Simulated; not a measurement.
# MnSe: what changed settings do, part 2 of 2

Aim: change settings of a sound input for MnSe at random, sound and unsound, see how each run ends, and step back from each failure until it runs.

DFT PBE, scalar-relativistic, plane waves, PAW for the reference; the trials change it, as their inputs show. The steps go on from the part before.

These settings were drawn at random to show what each does; none of the numbers is a converged property of the crystal.

The input of step 2, to which the differences refer:

```yaml
crystal:
  lattice:
    - [3.8593697997, 0.0, 0.0]
    - [-1.9296848998, 3.3423122891, 0.0]
    - [0.0, 0.0, 5.972411]
  atoms:
    - { symbol: Mn, position: [0.0, 0.0, 0.0], spin: 4.0 }
    - { symbol: Mn, position: [0.0, 0.0, 0.5], spin: 4.0 }
    - { symbol: Se, position: [0.66666667, 0.33333333, 0.25] }
    - { symbol: Se, position: [0.33333333, 0.66666667, 0.75] }
basis:
  ecutwfc: 420
kpoints:
  mp_grid: { grid: [6, 6, 4] }
hamiltonian:
  xc: pbe
scf:
  occupations: { method: gaussian, width: 0.1 }
  lower_state_search: "off"
output:
  forces: true
  stress: true
  eigenvalues: true
  populations: true
magnetization:
  spin_polarized: true
```

### Step 6. Trial 3, with the wavefunction cutoff set back

File input.yaml:

```yaml
crystal:
  lattice:
    - [3.8593697997, 0.0, 0.0]
    - [-1.9296848998, 3.3423122891, 0.0]
    - [0.0, 0.0, 5.972411]
  atoms:
    - { symbol: Mn, position: [0.0, 0.0, 0.0], spin: 4.34 }
    - { symbol: Mn, position: [0.0, 0.0, 0.5], spin: 4.34 }
    - { symbol: Se, position: [0.6666666667, 0.3333333333, 0.25] }
    - { symbol: Se, position: [0.3333333333, 0.6666666667, 0.75] }
total_charge: 0.5
basis:
  ecutwfc: 420
kpoints:
  mp_grid: { grid: [6, 6, 4] }
hamiltonian:
  xc: pbe
scf:
  occupations: { method: gaussian, width: 0.1 }
  lower_state_search: "off"
  convergence: { dr2_threshold: "1e-12 eV" }
  max_iter: 54
output:
  forces: true
  stress: true
  eigenvalues: true
  populations: true
magnetization:
  spin_polarized: true
```

The run is started by

```bash
dft run input.yaml --threads 1 --pin off --max-ram 1331MiB --backend cpu --events-out ev --progress --plain --runs-dir out
```

The program printed, shortened:

```text
[...]
SCF converged after 17 iterations
Magnetization: 8.6320 μB (35.0660 up, 26.4340 down)
Absolute magnetization: 8.6547 μB (∫|ρ↑−ρ↓|, with the PAW one-centre terms)
Spin contamination: 0.1509 ħ² per cell (⟨S²⟩ above its minimum at these occupations)
Per-site moments (μB) at R_I (Å): [(4.015070651388292, 1.1064129390040538), (4.015070651388293, 1.1064129390040538), (0.02064207973313067, 1.1064129390040538), (0.020642079733130658, 1.1064129390040538)]
Free energy (F): -18742.916957 eV
[...]
E sigma→0 (E₀):  -18742.910449 eV
Entropy (-TS):   -0.013017 eV (-3.254 meV/atom)
Fermi energy:    11.406923 eV
[...]
--- Forces (eV/Å), atoms counted from 1 ---
  atom   1  Mn    -0.00000000    -0.00000000     0.00000000
  atom   2  Mn    -0.00000000     0.00000000    -0.00000000
  atom   3  Se     0.00000000     0.00000000    -0.00000000
  atom   4  Se    -0.00000000    -0.00000000     0.00000000
[...]
--- Stress (GPa, compression-positive) ---
        0.393309      -0.000000      -0.000000
       -0.000000       0.393309      -0.000000
       -0.000000      -0.000000       1.380386
  P = ⅓ Tr σ = 0.7223 GPa (7.223 kbar)
--- Band table (eV; the first three rows and the last of 42) ---
[...]
--- Löwdin populations: 4 sites ---
  site symbol       q [e]    m [muB]
     0     Mn     14.0182     4.2238
     1     Mn     14.0182     4.2238
     2     Se     16.5918     0.0602
     3     Se     16.5918     0.0602
  spilling = 0.004554 (of n_electrons = 61.500000)
```

Wall time 24 s (1 thread of an x86-64 CPU, shared host); peak memory 0.45 GiB.

The run converges in 17 SCF iterations on 21 irreducible k-points: pressure 0.72 GPa (with the neutralising background of the charged cell), no gap on the mesh, cell moment 8.63 μB.

### Step 7. Trial 4

File input.yaml:

```yaml
crystal:
  lattice:
    - [3.8593697997, 0.0, 0.0]
    - [-1.9296848998, 3.3423122891, 0.0]
    - [0.0, 0.0, 5.972411]
  atoms:
    - { symbol: Mn, position: [0.0, 0.0, 0.0], spin: 4.34 }
    - { symbol: Mn, position: [0.0, 0.0, 0.5], spin: 4.34 }
    - { symbol: Se, position: [0.6666666667, 0.3333333333, 0.25] }
    - { symbol: Se, position: [0.3333333333, 0.6666666667, 0.75] }
  symmetry: { tolerance: 0.001 }
basis:
  ecutwfc: 260
  ecutrho_ratio: 6
kpoints:
  mp_grid: { grid: [3, 3, 1] }
hamiltonian:
  xc: pbe
scf:
  occupations: { method: gaussian, width: "0.01 Ry" }
  lower_state_search: "off"
output:
  forces: true
  stress: true
  eigenvalues: true
  populations: true
magnetization:
  spin_polarized: true
```

The run is started by

```bash
dft run input.yaml --threads 1 --pin off --max-ram 1331MiB --backend cpu --events-out ev --progress --plain --runs-dir out
```

The program printed:

```text
Warning: basis.ecutwfc = 260 eV is below the records' recommended 420 eV, and the density's cutoff is lower with it unless basis.ecutrho_ratio is high enough to keep the records' density cutoff: compare with a run at a higher cutoff
Warning: basis.ecutrho_ratio = 6 (ecutrho = 1560 eV) is below the records' recommended 1680 eV
Warning: RAYON_NUM_THREADS=1 ignored (pool sized by the plan → 1); use --threads N
Engine: dft, x86_64-unknown-linux-gnu
Pseudopotentials: kind: paw
Pseudopotential: Mn, paw, valence charge 15, recommended cutoff 420 eV (normal), Mn.paw
Pseudopotential: Se, paw, valence charge 16, recommended cutoff 420 eV (normal), Se.paw
Functional definition: PBE
  parameter kappa = 0.804
  parameter beta = 0.06672455060314922
  exchange = pbe_x(kappa = kappa, mu = beta*pi^2/3)
  correlation = pbe_c(beta = beta)
Crystal: 4 atoms, lattice volume = 77.039 Å³
Basis set: ecut = 260 eV, 711 PW (Γ), exchange–correlation on 50×50×80 points (8 copies of the dense FFT grid, shifted against one another)
Bands: 43, of which v1, the nominal top of the filled ones, is band 31 counted from 1 (30 counted from 0)
Symmetry: 24 space group operations
Space group: P63/mmc (ITA 194), of the structure as read, at distance tolerance 4.3e-3 Å
Magnetic group: BNS 194.263 (UNI 1493), of the structure as read, at distance tolerance 4.3e-3 Å
k-points: 3 of 9
Non-local potential: Mn, projectors of the file, l = 0: 3, l = 1: 2, l = 2: 3, l = 3: 1
Non-local potential: Se, projectors of the file, l = 0: 2, l = 1: 2, l = 2: 3, l = 3: 1
PAW form: soft (Blöchl's): semilocal exchange-correlation on the pseudo side does not see the compensation charge
PAW one-centre angular grid: Mn, 590 points (default); XC on 64 Gauss nodes
PAW one-centre angular grid: Se, 590 points (default); XC on 64 Gauss nodes
Initial density: superposition of atomic densities (chi_scale 0.1, normalization cell, long waves kept (reshape's long-wave potential 0.00 eV rms))
Starting moments: Σ|m| = 8.68 μB on 2 of 4 sites
Initial wavefunctions: pseudopotential atomic-orbital guess
Functional: x = pbe(κ = 0.804, μ = 0.2195149727645171), c = pbe(β = 0.06672455060314922)
SCF iter   1: F=—  HF=-18744.946705 eV  |F-HF|=—  |Δ(HF+E_count)|=         —  Δρ=2.22e-1 (↑8.75e-2 ↓2.22e-1)  dr2=8.58e1  dr2_m=3.77e0  M=5.619 μB ∫|m|=5.712 μB  β_m=0.30  ethr=3.10e-3  ⟨swp⟩=5.7  Hψ=808  notcnv=0  defer=3
preconditioner: auto → Kerker (q_TF=auto, 2.631 Å⁻¹)  [metal: Δε(μ)=0.014 eV  Ē_g=9.373 eV  σ=0.136 eV  W_gap=0.06  n_scr=22 (ndim 8)  ℏωp=21.6 eV  f_vac=0.000  D(μ)=11.92/eV (n_scr^D=184)]
spin=Collinear: Kerker preconditioning applied to the charge; magnetization (m = ρ↑ − ρ↓) channel mixes plain (no charge-response kernel on spin).
SCF iter   2: F=—  HF=-18735.996324 eV  |F-HF|=—  |Δ(HF+E_count)|=    8.95e0  Δρ=3.30e-2 (↑3.30e-2 ↓2.56e-2)  dr2=1.24e0  dr2_m=1.88e-1  M=7.836 μB ∫|m|=8.060 μB  β_m=0.30  ethr=3.10e-3  ⟨swp⟩=3.2  Hψ=594  notcnv=0  defer=23
Mixer restart at iter 2: flushing history
preconditioner: auto → Resta (q_TF=auto, 2.631 Å⁻¹)  ε∞=6.6  [insulator: Δε(μ)=0.293 eV  Ē_g=9.121 eV  σ=0.136 eV  W_gap=0.62  n_scr=22 (ndim 8)  ℏωp=21.6 eV  f_vac=0.000  D(μ)=4.01/eV (n_scr^D=34)  ε∞_Penn≈6.6]
spin=Collinear: Resta preconditioning applied to the charge; magnetization (m = ρ↑ − ρ↓) channel mixes plain (no charge-response kernel on spin).
spin-set hold released at iteration 2 (the charge has settled, or the pull on large starting moments outlasts its swing): the magnetisation degrees of freedom join the quasi-Newton model from the next iteration; the mixer history was flushed
SCF iter   3: F=—  HF=-18735.538076 eV  |F-HF|=—  |Δ(HF+E_count)|=   4.58e-1  Δρ=1.87e-2 (↑1.82e-2 ↓1.87e-2)  dr2=6.97e-1  dr2_m=5.86e-2  M=7.919 μB ∫|m|=8.153 μB  β_m=0.53  ethr=2.01e-3  ⟨swp⟩=2.0  Hψ=369  notcnv=0  defer=29
SCF iter   4: F=—  HF=-18735.221539 eV  |F-HF|=—  |Δ(HF+E_count)|=   3.17e-1  Δρ=1.01e-2 (↑6.13e-3 ↓1.01e-2)  dr2=9.15e-2  dr2_m=1.36e-2  M=8.207 μB ∫|m|=8.453 μB  β_m=0.55  ethr=1.12e-3  ⟨swp⟩=2.2  Hψ=396  notcnv=0  defer=26
SCF iter   5: F=—  HF=-18735.213349 eV  |F-HF|=—  |Δ(HF+E_count)|=   8.19e-3  Δρ=4.30e-3 (↑4.12e-3 ↓4.30e-3)  dr2=1.77e-2  dr2_m=8.03e-3  M=8.210 μB ∫|m|=8.478 μB  β_m=0.77  ethr=1.48e-4  ⟨swp⟩=2.5  Hψ=401  notcnv=0  defer=23
SCF iter   6: F=—  HF=-18735.214938 eV  |F-HF|=—  |Δ(HF+E_count)|=   1.59e-3  Δρ=6.26e-4 (↑6.26e-4 ↓5.56e-4)  dr2=1.49e-3  dr2_m=4.43e-5  M=8.218 μB ∫|m|=8.507 μB  β_m=0.75  ethr=2.85e-5  ⟨swp⟩=2.2  Hψ=336  notcnv=0  defer=23
SCF iter   7: F=—  HF=-18735.214844 eV  |F-HF|=—  |Δ(HF+E_count)|=   9.38e-5  Δρ=4.21e-4 (↑2.80e-4 ↓4.21e-4)  dr2=4.32e-4  dr2_m=1.52e-5  M=8.218 μB ∫|m|=8.510 μB  β_m=0.87  ethr=2.40e-6  ⟨swp⟩=2.0  Hψ=385  notcnv=0  defer=23
SCF iter   8: F=—  HF=-18735.214988 eV  |F-HF|=—  |Δ(HF+E_count)|=   1.44e-4  Δρ=1.14e-4 (↑1.14e-4 ↓5.96e-5)  dr2=1.55e-5  dr2_m=1.95e-6  M=8.218 μB ∫|m|=8.511 μB  β_m=0.94  ethr=6.97e-7  ⟨swp⟩=2.0  Hψ=304  notcnv=0  defer=23
SCF iter   9: F=—  HF=-18735.215021 eV  |F-HF|=—  |Δ(HF+E_count)|=   3.36e-5  Δρ=4.54e-5 (↑2.59e-5 ↓4.54e-5)  dr2=2.68e-6  dr2_m=1.54e-7  M=8.218 μB ∫|m|=8.510 μB  β_m=0.97  ethr=2.50e-8  ⟨swp⟩=2.0  Hψ=318  notcnv=0  defer=23
iter 10 met the thresholds in force, and the SCF goes on: an eigenvalue changes by 0.61 meV, over its tolerance of 0.50 meV (output.eigenvalues, Limitations)
SCF iter  10: F=-18735.215021 eV  HF=-18735.215021 eV  |F-HF|=1.33e-8  |Δ(HF+E_count)|=   1.80e-7  Δρ=1.02e-5 (↑1.02e-5 ↓6.43e-6)  dr2=4.60e-8  dr2_m=3.83e-8  M=8.218 μB ∫|m|=8.510 μB  β_m=0.98  ethr=1.61e-10  ⟨swp⟩=8.2  Hψ=1103  notcnv=0
SCF iter  11: F=-18735.215021 eV  HF=-18735.215021 eV  |F-HF|=7.35e-10  |Δ(HF+E_count)|=   3.43e-8  Δρ=2.91e-6 (↑2.31e-6 ↓2.91e-6)  dr2=2.17e-9  dr2_m=4.21e-9  M=8.218 μB ∫|m|=8.510 μB  ethr=7.41e-11  ⟨swp⟩=2.0  Hψ=675  notcnv=0
SCF 1 converged in 11 iterations: F = -18735.215021 eV  dr2 = 2.17e-9
SCF converged after 11 iterations
an eigenvalue changed by more than its tolerance at an iteration that met the thresholds in force, so the SCF went on 1 time: the last check found none over its tolerance
Magnetization: 8.2182 μB (35.1091 up, 26.8909 down)
Absolute magnetization: 8.5131 μB (∫|ρ↑−ρ↓|, with the PAW one-centre terms)
Spin contamination: 0.1434 ħ² per cell (⟨S²⟩ above its minimum at these occupations)
Per-site moments (μB) at R_I (Å): [(3.9047677066822235, 1.1064129390040538), (3.904767706682221, 1.1064129390040538), (-0.011172908977663976, 1.1064129390040538), (-0.011172908977664502, 1.1064129390040538)]
Free energy (F): -18735.215021 eV
Harris-Foulkes:  -18735.215021 eV  (|F-HF|=7.35e-10)
Internal energy: -18735.203716 eV  (E = F + TS)
E sigma→0 (E₀):  -18735.209369 eV
Entropy (-TS):   -0.011306 eV (-2.826 meV/atom)
Fermi energy:    11.705806 eV
--- Per-component energies (eV) ---
  E_band       = -1281.593242
  E_kinetic    = 845.929937
  E_local      = -8743.220179  (includes V_loc(G=0)·N_el)
  E_nonlocal   = -660.674662
  E_hartree    = 4001.147096
  E_xc         = -431.810536
  E_vxc        = -482.001796  (∫ρ·V_xc dr)
  E_paw        = -6465.067782  (= ΣΔE_a)
  E_vpaw       = -243.918334  (= ΣTr[D̂ρ^β])
  E_aug_tail   = -0.000516  (compensation charges beyond the density's cutoff)
  E_ewald      = -7281.507073
  E_smearing   = -0.011306  (= −TS)
  E_closure    = 0.000000  (closes the sum)
  Σ components = -18735.215021   (vs F -18735.215021, Δ=0.00e0)
--- Forces (eV/Å), atoms counted from 1 ---
  atom   1  Mn    -0.00000000    -0.00000000    -0.00000000
  atom   2  Mn    -0.00000000    -0.00000000     0.00000000
  atom   3  Se    -0.00000000    -0.00000000     0.00000000
  atom   4  Se     0.00000000     0.00000000    -0.00000000
  max |Σ_I F_I| component: 2.89e-19 eV/Å
--- Stress (GPa, compression-positive) ---
       -1.260338      -0.000000      -0.000000
       -0.000000      -1.260338      -0.000000
       -0.000000      -0.000000      -4.914112
  P = ⅓ Tr σ = -2.4783 GPa (-24.783 kbar)
--- Band table (eV; the first three rows and the last of 6) ---
  k-point 0 ↑: bands = ["-70.2124", "-70.2057", "-39.0035", "-39.0035", "-38.9775", "-38.9775", "-38.7214", "-38.6802", "-37.1678", "-37.1678", "-37.1605", "-37.1605", "-37.1333", "-37.1333", "-37.1216", "-37.1216", "-37.1082", "-37.0877", "-3.0703", "-1.6729", "4.8910", "6.9049", "6.9049", "8.1277", "8.4342", "8.4342", "8.5918", "8.5918", "9.1560", "9.1560", "10.0272", "10.0272", "10.3346", "10.5580", "12.2129", "12.2129", "13.0875", "14.1397", "17.4324", "17.4324", "20.2817", "20.2817", "20.6236"]
  k-point 1 ↑: bands = ["-70.2114", "-70.2074", "-39.0065", "-39.0028", "-38.9982", "-38.9926", "-38.7356", "-38.6715", "-37.1760", "-37.1748", "-37.1745", "-37.1694", "-37.1323", "-37.1320", "-37.1282", "-37.1241", "-37.1057", "-37.1050", "-2.3116", "-1.5886", "5.7507", "6.1271", "6.7872", "6.9988", "7.5469", "8.0553", "8.1350", "8.7947", "8.9916", "9.1109", "9.1620", "9.2772", "9.9116", "9.9429", "11.4420", "12.2492", "15.1496", "15.5762", "15.6815", "17.3724", "18.8694", "19.2728", "19.9007"]
  k-point 2 ↑: bands = ["-70.2115", "-70.2074", "-39.0037", "-39.0037", "-39.0034", "-39.0034", "-38.7293", "-38.6691", "-37.1799", "-37.1776", "-37.1776", "-37.1755", "-37.1309", "-37.1258", "-37.1258", "-37.1206", "-37.1064", "-37.1064", "-1.6853", "-1.6853", "5.2641", "6.2756", "6.2756", "7.1344", "7.1344", "7.7210", "8.7488", "8.7929", "8.7929", "9.0537", "9.0537", "9.4925", "10.1085", "10.1085", "10.4120", "10.4120", "13.5480", "17.7832", "18.8635", "18.8635", "19.1375", "19.2023", "19.2023"]
  k-point 2 ↓: bands = ["-65.9761", "-65.9711", "-37.1926", "-37.1894", "-37.1894", "-37.1871", "-37.1227", "-37.1169", "-37.1169", "-37.1106", "-37.0922", "-37.0922", "-34.7753", "-34.7753", "-34.7720", "-34.7720", "-34.7255", "-34.6533", "-1.6608", "-1.6608", "5.7078", "6.9086", "6.9086", "7.8137", "7.9875", "7.9875", "11.7158", "12.4024", "12.4024", "12.6937", "12.8687", "12.8687", "13.2718", "13.2718", "13.5189", "13.5189", "15.2841", "18.6334", "19.3019", "19.3019", "19.4060", "19.9965", "19.9965"]
--- Löwdin populations: 4 sites ---
  site symbol       q [e]    m [muB]
     0     Mn     14.1200     4.0718
     1     Mn     14.1200     4.0718
     2     Se     16.7262     0.0228
     3     Se     16.7262     0.0228
  spilling = 0.004961 (of n_electrons = 62.000000)
```

Wall time 3.8 s (1 thread of an x86-64 CPU, shared host); peak memory 0.33 GiB.

The run converges in 11 SCF iterations on 3 irreducible k-points: energy 482 meV per atom above the reference, pressure -2.48 GPa, no gap on the mesh, cell moment 8.22 μB. It warns that the cutoff lies under the recommended one.

### Step 8. Trial 5

File input.yaml:

```yaml
crystal:
  lattice:
    - [3.9839507024, 0.0, 0.0]
    - [-1.9919753512, 3.4502025157, 0.0]
    - [0.0, 0.0, 6.1652011166]
  atoms:
    - { symbol: Mn, position: [0.0, 0.0, 0.0] }
    - { symbol: Mn, position: [0.0, 0.0, 0.5] }
    - { symbol: Se, position: [0.6666666667, 0.3333333333, 0.25] }
    - { symbol: Se, position: [0.3333333333, 0.6666666667, 0.75] }
total_charge: -0.1
basis:
  ecutwfc: 260
kpoints:
  mp_grid: { grid: [6, 6, 4] }
hamiltonian:
  xc: pbe
scf:
  occupations: { method: methfessel_paxton, width: 0.0053 }
output:
  forces: true
  stress: true
  eigenvalues: true
```

The run is started by

```bash
dft run input.yaml --threads 1 --pin off --max-ram 1331MiB --backend cpu --events-out ev --progress --plain --runs-dir out
```

The program printed, shortened:

```text
Warning: basis.ecutwfc = 260 eV is below the records' recommended 420 eV, and the density's cutoff is lower with it unless basis.ecutrho_ratio is high enough to keep the records' density cutoff: compare with a run at a higher cutoff
Warning: RAYON_NUM_THREADS=1 ignored (pool sized by the plan → 1); use --threads N
[...]
Pseudopotentials: kind: paw
Pseudopotential: Mn, paw, valence charge 15, recommended cutoff 420 eV (normal), Mn.paw
Pseudopotential: Se, paw, valence charge 16, recommended cutoff 420 eV (normal), Se.paw
Functional definition: PBE
[...]
Crystal: 4 atoms, lattice volume = 84.743 Å³
Basis set: ecut = 260 eV, 797 PW (Γ), exchange–correlation on 48×48×72 points (8 copies of the dense FFT grid, shifted against one another)
Bands: 38, of which v1, the nominal top of the filled ones, is band 31 counted from 1 (30 counted from 0)
Symmetry: 24 space group operations
Space group: P63/mmc (ITA 194), of the structure as read, at distance tolerance 4.4e-5 Å
k-points: 21 of 144
[...]
SCF iter  13: F=-18729.827748 eV  HF=-18729.827748 eV  |F-HF|=5.01e-9  |Δ(HF+E_count)|=   3.41e-8  S|Δr|=    0.00e0  Δρ=7.23e-6  dr2=1.36e-8  ethr=1.61e-10  ⟨swp⟩=6.0  Hψ=2514  notcnv=0
[...]
SCF converged after 13 iterations
Stability not checked: this state was not tested for a lower state beside it, because cold or Methfessel-Paxton smearing, or corrected tetrahedra, fill the levels in a way that the test cannot read (fill_not_monotonic; see scf.lower_state_search)
Free energy (F): -18729.827748 eV
[...]
E sigma→0 (E₀):  -18729.827662 eV
Entropy (-TS):   -0.000343 eV (-0.086 meV/atom)
Fermi energy:    9.662783 eV
[...]
--- Forces (eV/Å), atoms counted from 1 ---
  atom   1  Mn     0.00000000     0.00000000     0.00000000
  atom   2  Mn    -0.00000000     0.00000000    -0.00000000
  atom   3  Se     0.00000000    -0.00000000     0.00000000
  atom   4  Se    -0.00000000     0.00000000     0.00000000
[...]
--- Stress (GPa, compression-positive) ---
      -19.155129       0.000000       0.000000
        0.000000     -19.155129       0.000000
        0.000000       0.000000     -23.416443
  P = ⅓ Tr σ = -20.5756 GPa (-205.756 kbar)
--- Band table (eV; the first three rows and the last of 21) ---
[...]
```

It took 5.5 s on 1 thread of an x86-64 CPU, shared host; peak memory 0.36 GiB.

The run converges in 13 SCF iterations on 21 irreducible k-points: pressure -20.58 GPa (with the neutralising background of the charged cell), no gap on the mesh. It warns that the cutoff lies under the recommended one.

### Step 9. The trials side by side

The summary covers parts 1 to 2.

| trial | keys drawn | first outcome | set back | last run, energy against the reference (per atom) | its CPU time |
| --- | --- | --- | --- | --- | --- |
| 1 | the band count, the k-points, the occupations | converged | none | -105 meV | 4.6 s |
| 2 | the structure, the k-points | converged | none | 564 meV | 7 s |
| 3 | the charge, the wavefunction cutoff, the SCF limits | refused | the wavefunction cutoff | n/a | 23 s |
| 4 | the wavefunction cutoff, the k-points, the occupations, the density cutoff, the symmetry keys | converged | none | 482 meV | 3.6 s |
| 5 | the structure, the charge, the wavefunction cutoff, the k-points, the occupations, the spin settings | converged | none | n/a | 5.5 s |

Of the 5 drawn inputs in this table 4 converged at once. Energies (at zero smearing) are compared only where functional, U, dispersion, potentials, charge, fields and number of atoms are the reference's. The inputs are trials, many of them unsound on purpose. Their numbers show the effect of the settings and aren't properties of the material.
